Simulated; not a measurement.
# GaFe3: which structure is lowest, part 3 of 4

2 trial structures of GaFe3 are relaxed, then compared.

DFT PBE, scalar-relativistic, plane waves, PAW. The steps go on from the part before.

## (4) Relaxing cell and atoms (candidate A)

input.yaml

```yaml
crystal:
  lattice:
    - [3.6552739069, 0.0, 0.0]
    - [0.0, 3.6552739069, 0.0]
    - [0.0, 0.0, 3.6552739069]
  atoms:
    - { symbol: Ga, position: [0.0, 0.0, 0.0] }
    - { symbol: Fe, position: [0.0, 0.5, 0.5], spin: 2.64 }
    - { symbol: Fe, position: [0.5, 0.0, 0.5], spin: 2.64 }
    - { symbol: Fe, position: [0.5, 0.5, 0.0], spin: 2.64 }
basis:
  ecutwfc: 420
kpoints:
  mp_grid: { grid: [12, 12, 12] }
hamiltonian:
  xc: pbe
scf:
  occupations: { method: gaussian, width: 0.1 }
output:
  forces: true
  stress: true
  eigenvalues: true
  populations: true
magnetization:
  spin_polarized: true
relax:
  adjacent_minimum: "off"
  f_tol: 0.01
  max_steps: 80
  cell: { stress_tol: 0.05 }
```

Launch:

```sh
$ dft run input.yaml --threads 1 --pin off --max-ram 2560MiB --backend cpu --events-out ev --progress --plain --runs-dir out
```

Output (excerpt; [...] marks lines left out):

```text
Warning: RAYON_NUM_THREADS=1 ignored (pool sized by the plan → 1); use --threads N
[...]
Pseudopotentials: kind: paw
Pseudopotential: Ga, paw, valence charge 13, recommended cutoff 420 eV (normal), Ga.paw
Pseudopotential: Fe, paw, valence charge 16, recommended cutoff 420 eV (normal), Fe.paw
Functional definition: PBE
[...]
Crystal: 4 atoms, lattice volume = 48.838 Å³
[...]
    - [3.6552739069, 0.0, 0.0]
    - [0.0, 3.6552739069, 0.0]
    - [0.0, 0.0, 3.6552739069]
  atoms:
    - { symbol: Ga, position: [0.0, 0.0, 0.0] }
    - { symbol: Fe, position: [0.0, 0.5, 0.5] }
    - { symbol: Fe, position: [0.5, 0.0, 0.5] }
    - { symbol: Fe, position: [0.5, 0.5, 0.0] }
--- Löwdin populations: 4 sites ---
  site symbol       q [e]    m [muB]
     0     Ga     13.9343    -0.2907
     1     Fe     15.5277     2.4445
     2     Fe     15.5277     2.4445
     3     Fe     15.5277     2.4445
  spilling = 0.007910 (of n_electrons = 61.000000)
```

It took 62 s on 1 thread of Arm Neoverse V1, shared host; peak memory 0.54 GiB.

The steps of the relaxation:

| step | energy from step 1 (eV/cell) | largest force component (eV/Å) | pressure (GPa) | volume (Å³) |
| --- | --- | --- | --- | --- |
| 1 | 0.0000 | 0.0000 | 0.04 | 48.84 |
| 2 | 0.0000 | 0.0000 | 0.04 | 48.84 |

Step 1 is the start. Step 2 repeats the geometry before it on a plane-wave basis chosen anew for that cell, so its energy need not be comparable with the rows above.

|  | before | after | change |
| --- | --- | --- | --- |
| a (Å) | 3.655 | 3.655 | 0.0 % |
| b (Å) | 3.655 | 3.655 | 0.0 % |
| c (Å) | 3.655 | 3.655 | 0.0 % |
| volume (Å³/atom) | 12.21 | 12.21 | 0.0 % |
| shortest distance (Å) | 2.585 | 2.585 | 0.0 % |
| space group (0.01 Å) | Pm-3m | Pm-3m | same |

The run keeps the 48 symmetry operations of the start, so it could not have lowered the symmetry.

Per atom:

| atom | moment in the atom's sphere (μB) | Löwdin electrons |
| --- | --- | --- |
| Ga1 | -0.11 | 13.93 |
| Fe2 | 2.40 | 15.53 |
| Fe3 | 2.40 | 15.53 |
| Fe4 | 2.40 | 15.53 |

The Löwdin counts miss 0.48 of the 61 electrons, which the atomic orbitals do not span, so they are no charges.

## (5) Changed: starting moments

input.yaml, as its differences from that of step 4:

```diff
@@ -6,3 +6,3 @@
   atoms:
-    - { symbol: Ga, position: [0.0, 0.0, 0.0] }
+    - { symbol: Ga, position: [0.0, 0.0, 0.0], spin: 2.0 }
     - { symbol: Fe, position: [0.0, 0.5, 0.5], spin: 2.64 }
@@ -20,11 +20,5 @@
   forces: true
+  eigenvalues: true
   stress: true
-  eigenvalues: true
-  populations: true
 magnetization:
   spin_polarized: true
-relax:
-  adjacent_minimum: "off"
-  f_tol: 0.01
-  max_steps: 80
-  cell: { stress_tol: 0.05 }
```

Launch:

```sh
$ dft run input.yaml --threads 1 --pin off --max-ram 2560MiB --backend cpu --events-out ev --progress --plain --runs-dir out
```

Output:

```text
Warning: where an SCF of this run starts from atoms to list the orders of its open shells, Ga (site 0, from 0) starts with 1.00 μB on its 4p shell, in the place of the 2.00 μB that the deck gives it: its open shells can hold no more by Hund's first rule. To start from spheres of the given moment, type scf.initial_density.shell_occupations: []
Warning: RAYON_NUM_THREADS=1 ignored (pool sized by the plan → 1); use --threads N
[... 9 set-up lines as earlier in the session ...]
Crystal: 4 atoms, lattice volume = 48.838 Å³
Basis set: ecut = 420 eV, 949 PW (Γ), exchange–correlation on 50×50×50 points (8 copies of the dense FFT grid, shifted against one another)
Bands: 43, of which v1, the nominal top of the filled ones, is band 31 counted from 1 (30 counted from 0)
[... 2 set-up lines as earlier in the session ...]
Magnetic group: BNS 221.92 (UNI 1594), of the structure as read, at distance tolerance 3.7e-5 Å
k-points: 84 of 1728
[... 6 set-up lines as earlier in the session ...]
Starting moments: Σ|m| = 9.92 μB on 4 of 4 sites
[... 2 set-up lines as earlier in the session ...]
SCF iter   1: F=—  HF=-17222.109921 eV  |F-HF|=—  |Δ(HF+E_count)|=         —  Δρ=5.12e-2 (↑5.12e-2 ↓4.97e-2)  dr2=2.40e0  dr2_m=3.73e-1  M=6.900 μB ∫|m|=7.094 μB  β_m=0.30  ethr=3.10e-3  ⟨swp⟩=6.2  Hψ=24881  notcnv=0  defer=24
Mixer restart at iter 1: flushing history
preconditioner: auto → Kerker (q_TF=auto, 2.831 Å⁻¹)  [metal: Δε(μ)=0.005 eV  Ē_g=11.490 eV  σ=0.100 eV  W_gap=0.03  n_scr=18 (ndim 8)  ℏωp=32.3 eV  f_vac=0.000  D(μ)=1.97/eV (n_scr^D=18)]
spin=Collinear: Kerker preconditioning applied to the charge; magnetization (m = ρ↑ − ρ↓) channel mixes plain (no charge-response kernel on spin).
SCF iter   2: F=—  HF=-17222.560731 eV  |F-HF|=—  |Δ(HF+E_count)|=   4.51e-1  Δρ=3.14e-2 (↑1.98e-2 ↓3.14e-2)  dr2=6.56e-1  dr2_m=1.74e-1  M=7.064 μB ∫|m|=7.319 μB  β_m=0.40  ethr=3.10e-3  ⟨swp⟩=2.6  Hψ=11513  notcnv=0  defer=682
SCF iter   3: F=—  HF=-17224.160907 eV  |F-HF|=—  |Δ(HF+E_count)|=    1.60e0  Δρ=1.61e-2 (↑1.45e-2 ↓1.61e-2)  dr2=3.14e-1  dr2_m=5.87e-2  M=7.055 μB ∫|m|=7.412 μB  β_m=0.67  ethr=1.08e-3  ⟨swp⟩=2.1  Hψ=8621  notcnv=0  defer=692
SCF iter   4: F=—  HF=-17224.986512 eV  |F-HF|=—  |Δ(HF+E_count)|=   8.26e-1  Δρ=1.01e-2 (↑1.01e-2 ↓4.35e-3)  dr2=1.31e-1  dr2_m=6.11e-3  M=6.995 μB ∫|m|=7.488 μB  β_m=0.84  ethr=5.15e-4  ⟨swp⟩=2.7  Hψ=11704  notcnv=0  defer=677
SCF iter   5: F=—  HF=-17224.986776 eV  |F-HF|=—  |Δ(HF+E_count)|=   2.64e-4  Δρ=4.53e-3 (↑3.57e-3 ↓4.53e-3)  dr2=1.64e-2  dr2_m=2.36e-4  M=6.972 μB ∫|m|=7.504 μB  β_m=0.67  ethr=2.14e-4  ⟨swp⟩=2.2  Hψ=12551  notcnv=0  defer=669
SCF iter   6: F=—  HF=-17224.980365 eV  |F-HF|=—  |Δ(HF+E_count)|=   6.41e-3  Δρ=2.50e-3 (↑2.04e-3 ↓2.50e-3)  dr2=5.49e-3  dr2_m=9.89e-5  M=6.974 μB ∫|m|=7.511 μB  β_m=0.83  ethr=2.68e-5  ⟨swp⟩=2.0  Hψ=10815  notcnv=0  defer=656
SCF iter   7: F=—  HF=-17224.984811 eV  |F-HF|=—  |Δ(HF+E_count)|=   4.45e-3  Δρ=2.83e-4 (↑2.75e-4 ↓2.83e-4)  dr2=7.29e-5  dr2_m=6.90e-6  M=6.983 μB ∫|m|=7.522 μB  β_m=0.81  ethr=9.01e-6  ⟨swp⟩=2.2  Hψ=10782  notcnv=0  defer=656
SCF iter   8: F=—  HF=-17224.984961 eV  |F-HF|=—  |Δ(HF+E_count)|=   1.50e-4  Δρ=1.83e-4 (↑1.83e-4 ↓1.68e-4)  dr2=5.34e-5  dr2_m=3.06e-7  M=6.983 μB ∫|m|=7.521 μB  β_m=0.91  ethr=1.19e-7  ⟨swp⟩=2.2  Hψ=10826  notcnv=0  defer=656
SCF iter   9: F=—  HF=-17224.984988 eV  |F-HF|=—  |Δ(HF+E_count)|=   2.77e-5  Δρ=3.09e-5 (↑2.33e-5 ↓3.09e-5)  dr2=8.06e-7  dr2_m=1.65e-7  M=6.984 μB ∫|m|=7.522 μB  β_m=0.95  ethr=8.76e-8  ⟨swp⟩=2.0  Hψ=9464  notcnv=0  defer=656
SCF iter  10: F=—  HF=-17224.984988 eV  |F-HF|=—  |Δ(HF+E_count)|=   8.25e-8  Δρ=9.88e-6 (↑9.21e-6 ↓9.88e-6)  dr2=1.59e-7  dr2_m=1.26e-9  M=6.984 μB ∫|m|=7.522 μB  β_m=0.98  ethr=1.32e-9  ⟨swp⟩=2.7  Hψ=11607  notcnv=0  defer=656
SCF iter  11: F=-17224.984988 eV  HF=-17224.984988 eV  |F-HF|=6.03e-8  |Δ(HF+E_count)|=   2.23e-9  Δρ=6.05e-6 (↑5.55e-6 ↓6.05e-6)  dr2=6.71e-8  dr2_m=1.97e-10  M=6.984 μB ∫|m|=7.522 μB  ethr=1.64e-10  ⟨swp⟩=8.4  Hψ=33143  notcnv=0
SCF 1 converged in 11 iterations: F = -17224.984988 eV  dr2 = 6.71e-8
SCF converged after 11 iterations
Magnetization: 6.9837 μB (33.9918 up, 27.0082 down)
Absolute magnetization: 7.5171 μB (∫|ρ↑−ρ↓|, with the PAW one-centre terms)
Spin contamination: 0.1491 ħ² per cell (⟨S²⟩ above its minimum at these occupations)
Per-site moments (μB) at R_I (Å): [(-0.10696742642079793, 1.0661759487485845), (2.3962797360321475, 1.0661759487485845), (2.3962797360321466, 1.0661759487485845), (2.3962797360321475, 1.0661759487485845)]
Free energy (F): -17224.984988 eV
Harris-Foulkes:  -17224.984988 eV  (|F-HF|=6.03e-8)
Internal energy: -17224.977053 eV  (E = F + TS)
E sigma→0 (E₀):  -17224.981021 eV
Entropy (-TS):   -0.007935 eV (-1.984 meV/atom)
Fermi energy:    16.962831 eV
--- Per-component energies (eV) ---
  E_band       = -655.593200
  E_kinetic    = 1167.090050
  E_local      = -7982.079432  (includes V_loc(G=0)·N_el)
  E_nonlocal   = 1083.382858
  E_hartree    = 3449.597391
  E_xc         = -423.132450
  E_vxc        = -513.930496  (∫ρ·V_xc dr)
  E_paw        = -6088.920225  (= ΣΔE_a)
  E_vpaw       = -1309.230891  (= ΣTr[D̂ρ^β])
  E_aug_tail   = 0.002210  (compensation charges beyond the density's cutoff)
  E_ewald      = -8430.917455
  E_smearing   = -0.007935  (= −TS)
  E_closure    = 0.000000  (closes the sum)
  Σ components = -17224.984988   (vs F -17224.984988, Δ=0.00e0)
--- Forces (eV/Å), atoms counted from 1 ---
  atom   1  Ga    -0.00000000     0.00000000     0.00000000
  atom   2  Fe     0.00000000     0.00000000     0.00000000
  atom   3  Fe    -0.00000000    -0.00000000     0.00000000
  atom   4  Fe    -0.00000000     0.00000000     0.00000000
  max |Σ_I F_I| component: 6.57e-29 eV/Å
--- Stress (GPa, compression-positive) ---
        0.045442       0.000000       0.000000
        0.000000       0.045442       0.000000
        0.000000       0.000000       0.045442
  P = ⅓ Tr σ = 0.0454 GPa (0.454 kbar)
--- Band table (eV; the first three rows and the last of 168) ---
  k-point 0 ↑: bands = ["-71.2497", "-71.1960", "-71.1960", "-37.3813", "-37.3813", "-37.3813", "-37.2916", "-37.2916", "-37.2916", "-37.1237", "-37.1237", "-37.1237", "2.4563", "2.4563", "2.4988", "2.4988", "2.4988", "6.5618", "11.7537", "13.0914", "13.0914", "13.3158", "13.3158", "13.3158", "15.1280", "15.1280", "15.1280", "15.7723", "15.7723", "16.3931", "16.8765", "16.8765", "16.8765", "17.3728", "17.3728", "17.3728", "22.2932", "24.3197", "24.3197", "27.9767", "27.9767", "27.9767", "30.1704"]
  k-point 1 ↑: bands = ["-71.2488", "-71.1968", "-71.1960", "-37.3793", "-37.3793", "-37.3785", "-37.2922", "-37.2922", "-37.2918", "-37.1269", "-37.1251", "-37.1251", "2.4579", "2.4615", "2.4993", "2.4995", "2.4995", "6.6423", "11.7895", "13.0342", "13.1413", "13.3231", "13.3231", "13.3334", "15.0621", "15.0621", "15.1057", "15.7228", "15.7714", "16.3581", "16.6009", "16.6009", "16.8765", "17.0045", "17.7786", "17.7786", "22.5145", "24.3180", "24.6688", "27.7105", "27.8175", "27.8175", "29.8809"]
  k-point 2 ↑: bands = ["-71.2465", "-71.1992", "-71.1960", "-37.3738", "-37.3738", "-37.3707", "-37.2940", "-37.2940", "-37.2923", "-37.1360", "-37.1288", "-37.1288", "2.4621", "2.4758", "2.5005", "2.5014", "2.5014", "6.8815", "11.8771", "12.8424", "13.2860", "13.3402", "13.3402", "13.3838", "14.9093", "14.9093", "15.0422", "15.5638", "15.7662", "16.2566", "16.2573", "16.2573", "16.2708", "16.8768", "18.4796", "18.4796", "22.7995", "24.3131", "25.7202", "27.1475", "27.1553", "27.1553", "29.2029"]
  k-point 83 ↓: bands = ["-68.4459", "-68.4459", "-68.4459", "-34.7145", "-34.7145", "-34.7145", "-34.6795", "-34.5066", "-34.5066", "-34.5066", "-34.3714", "-34.3714", "2.4447", "2.4447", "2.4447", "2.5502", "2.5502", "10.3798", "14.1311", "14.1311", "14.1311", "14.6530", "14.6530", "14.6530", "16.5061", "16.5061", "16.5061", "16.8501", "17.9071", "17.9071", "17.9071", "18.1122", "18.1122", "18.8750", "18.8750", "18.8750", "20.4787", "23.0089", "23.0089", "23.0089", "34.8698", "34.8698", "34.8698"]
```

It took 32 s on 1 thread of Arm Neoverse V1, shared host; peak memory 0.57 GiB.

| run | ending | energy change | pressure (GPa) | gap (eV) | abs. moment (μB) | force (eV/Å) | cycles | time |
| --- | --- | --- | --- | --- | --- | --- | --- | --- |
| step 4 | converged | 0 | 0.0 | 0.00 | 7.52 | 0.00 | - | 62 s |
| variant | converged | 0.0 meV/atom | 0.0 | 0.00 | 7.52 | 0.00 | 11 | 32 s |

Changing the spin start hardly moves the energy: 0.0 meV/atom.

## (6) Candidate B: structure listed in a database for this formula (Fm-3m, No. 225)

Symmetry: Fm-3m, No. 225, cubic system. The conventional cell has a = 5.783 Å, b = 5.783 Å, c = 5.783 Å, α = 90.00°, β = 90.00°, γ = 90.00°. Around Ga (site symmetry m-3m) lie 8 Fe at 2.50 Å. Around Fe (site symmetry m-3m) lie 8 Fe at 2.50 Å. Fe (site symmetry -43m) has 4 Ga at 2.50 Å and 4 Fe at 2.50 Å as nearest neighbours.

```
Ga Fe
1.0
     0.00000    2.89159    2.89159
     2.89159    0.00000    2.89159
     2.89159    2.89159    0.00000
Ga Fe
1 3
Direct
  0.00000 0.00000 0.00000
  0.50000 0.50000 0.50000
  0.75000 0.75000 0.75000
  0.25000 0.25000 0.25000
```

## (7) Quick check of gap, pressure and forces (candidate B)

input.yaml

```yaml
crystal:
  lattice:
    - [0.0, 2.891594, 2.891594]
    - [2.891594, 0.0, 2.891594]
    - [2.891594, 2.891594, 0.0]
  atoms:
    - { symbol: Ga, position: [0.0, 0.0, 0.0] }
    - { symbol: Fe, position: [0.5, 0.5, 0.5], spin: 4.0 }
    - { symbol: Fe, position: [0.75, 0.75, 0.75], spin: 4.0 }
    - { symbol: Fe, position: [0.25, 0.25, 0.25], spin: 4.0 }
basis:
  ecutwfc: 420
kpoints:
  mp_grid: { grid: [6, 6, 6] }
hamiltonian:
  xc: pbe
scf:
  occupations: { method: gaussian, width: 0.1 }
  lower_state_search: "off"
output:
  forces: true
  stress: true
  eigenvalues: true
  populations: true
magnetization:
  spin_polarized: true
```

Launch:

```sh
$ dft run input.yaml --threads 1 --pin off --max-ram 2560MiB --backend cpu --events-out ev --progress --plain --runs-dir out
```

Output:

```text
[... 46 lines left out ...]
SCF 1 converged in 14 iterations: F = -17224.845972 eV  dr2 = 8.59e-9
SCF converged after 14 iterations
an eigenvalue changed by more than its tolerance at an iteration that met the thresholds in force, so the SCF went on 1 time: the last check found none over its tolerance
Magnetization: 6.2977 μB (33.6489 up, 27.3511 down)
Absolute magnetization: 6.8757 μB (∫|ρ↑−ρ↓|, with the PAW one-centre terms)
Spin contamination: 0.1327 ħ² per cell (⟨S²⟩ above its minimum at these occupations)
Per-site moments (μB) at R_I (Å): [(-0.07262238353290713, 1.0329799678401472), (2.425089074189424, 1.0329799678401472), (2.054121187606995, 1.0329799678401472), (2.0541211876069947, 1.0329799678401472)]
Free energy (F): -17224.845972 eV
Harris-Foulkes:  -17224.845972 eV  (|F-HF|=6.78e-9)
Internal energy: -17224.832299 eV  (E = F + TS)
E sigma→0 (E₀):  -17224.839135 eV
Entropy (-TS):   -0.013673 eV (-3.418 meV/atom)
Fermi energy:    17.148839 eV
--- Per-component energies (eV) ---
  E_band       = -641.453223
  E_kinetic    = 1169.592560
  E_local      = -7939.536963  (includes V_loc(G=0)·N_el)
  E_nonlocal   = 1083.255058
  E_hartree    = 3434.959224
  E_xc         = -423.178856
  E_vxc        = -514.053151  (∫ρ·V_xc dr)
  E_paw        = -6089.592543  (= ΣΔE_a)
  E_vpaw       = -1310.624310  (= ΣTr[D̂ρ^β])
  E_aug_tail   = 0.002672  (compensation charges beyond the density's cutoff)
  E_ewald      = -8460.333451
  E_smearing   = -0.013673  (= −TS)
  E_closure    = -0.000000  (closes the sum)
  Σ components = -17224.845972   (vs F -17224.845972, Δ=0.00e0)
--- Forces (eV/Å), atoms counted from 1 ---
  atom   1  Ga     0.00000000    -0.00000000    -0.00000000
  atom   2  Fe     0.00000000    -0.00000000     0.00000000
  atom   3  Fe     0.00000000    -0.00000000     0.00000000
  atom   4  Fe     0.00000000     0.00000000     0.00000000
  max |Σ_I F_I| component: 1.23e-18 eV/Å
--- Stress (GPa, compression-positive) ---
       -1.829469       0.000000       0.000000
        0.000000      -1.829469       0.000000
       -0.000000       0.000000      -1.829469
  P = ⅓ Tr σ = -1.8295 GPa (-18.295 kbar)
--- Band table (eV; the first three rows and the last of 32) ---
  k-point 0 ↑: bands = ["-71.0713", "-70.7445", "-70.7369", "-37.1394", "-37.1394", "-37.1394", "-36.8291", "-36.8291", "-36.8291", "-36.7653", "-36.7653", "-36.7653", "2.6686", "2.6686", "2.6686", "2.7162", "2.7162", "6.8332", "13.1627", "13.1627", "13.3360", "13.3360", "13.3360", "14.3474", "14.3474", "14.3474", "15.8942", "15.8942", "16.2176", "16.2176", "16.2176", "16.3789", "16.3789", "21.6744", "22.4075", "22.4075", "22.4075", "23.3520", "23.3520", "23.3520", "25.5493", "25.5493", "25.5493", "26.5760"]
  k-point 1 ↑: bands = ["-71.0704", "-70.7445", "-70.7377", "-37.1420", "-37.1420", "-37.1397", "-36.8245", "-36.8245", "-36.8191", "-36.7758", "-36.7674", "-36.7674", "2.6669", "2.6712", "2.6712", "2.7198", "2.7198", "7.2157", "13.0059", "13.0059", "13.0632", "13.6988", "13.6988", "14.3152", "14.3191", "14.3191", "15.8090", "15.8369", "15.8369", "15.9862", "15.9862", "16.4453", "16.4453", "19.8332", "21.8227", "21.8227", "21.9945", "23.5835", "23.5835", "24.3313", "25.7689", "25.7689", "26.1356", "28.8038"]
  k-point 2 ↑: bands = ["-71.0687", "-70.7441", "-70.7398", "-37.1470", "-37.1470", "-37.1386", "-36.8143", "-36.8143", "-36.8000", "-36.7975", "-36.7728", "-36.7728", "2.6630", "2.6757", "2.6757", "2.7277", "2.7277", "8.2834", "12.1042", "13.0043", "13.0043", "13.9947", "13.9947", "14.0462", "14.4551", "14.4551", "15.4527", "15.4795", "15.4795", "15.8923", "15.8923", "16.3824", "16.3824", "17.6737", "21.4388", "21.4388", "21.7939", "22.7077", "22.7077", "25.0121", "27.7268", "27.7268", "27.8987", "33.3372"]
  k-point 15 ↓: bands = ["-68.3627", "-68.3605", "-68.2092", "-34.5853", "-34.5573", "-34.5171", "-34.4962", "-34.4532", "-34.4506", "-34.3034", "-34.2708", "-34.2596", "2.6412", "2.6673", "2.6797", "2.6805", "2.7112", "10.0838", "12.2083", "13.3798", "13.7267", "15.3949", "15.7532", "15.8308", "15.9621", "16.5166", "16.8317", "16.9420", "17.6750", "18.1924", "18.2000", "18.4747", "18.6341", "18.8788", "18.9000", "19.0189", "23.5530", "24.6632", "26.9853", "27.8767", "30.7778", "31.4773", "31.9388", "32.3017"]
--- Löwdin populations: 4 sites ---
  site symbol       q [e]    m [muB]
     0     Ga     13.9950    -0.2739
     1     Fe     15.5026     2.4748
     2     Fe     15.5195     2.1124
     3     Fe     15.5195     2.1124
  spilling = 0.007598 (of n_electrons = 61.000000)
```

Wall time 8.2 s (1 thread of Arm Neoverse V1, shared host); peak memory 0.35 GiB.

Site by site:

```
atom  moment in the atom's sphere (μB)  Löwdin electrons
 Ga1                             -0.07             14.00
 Fe2                              2.43             15.50
 Fe3                              2.05             15.52
 Fe4                              2.05             15.52
```

The Löwdin counts miss 0.46 of the 61 electrons, which the atomic orbitals do not span, so they are no charges.

The probe gives pressure -1.8 GPa, largest force 0.00 eV/Å, gap on this mesh none (metal). By this gap the next run takes a mesh of 14×14×14.

(Continued in part 4 of 4.)
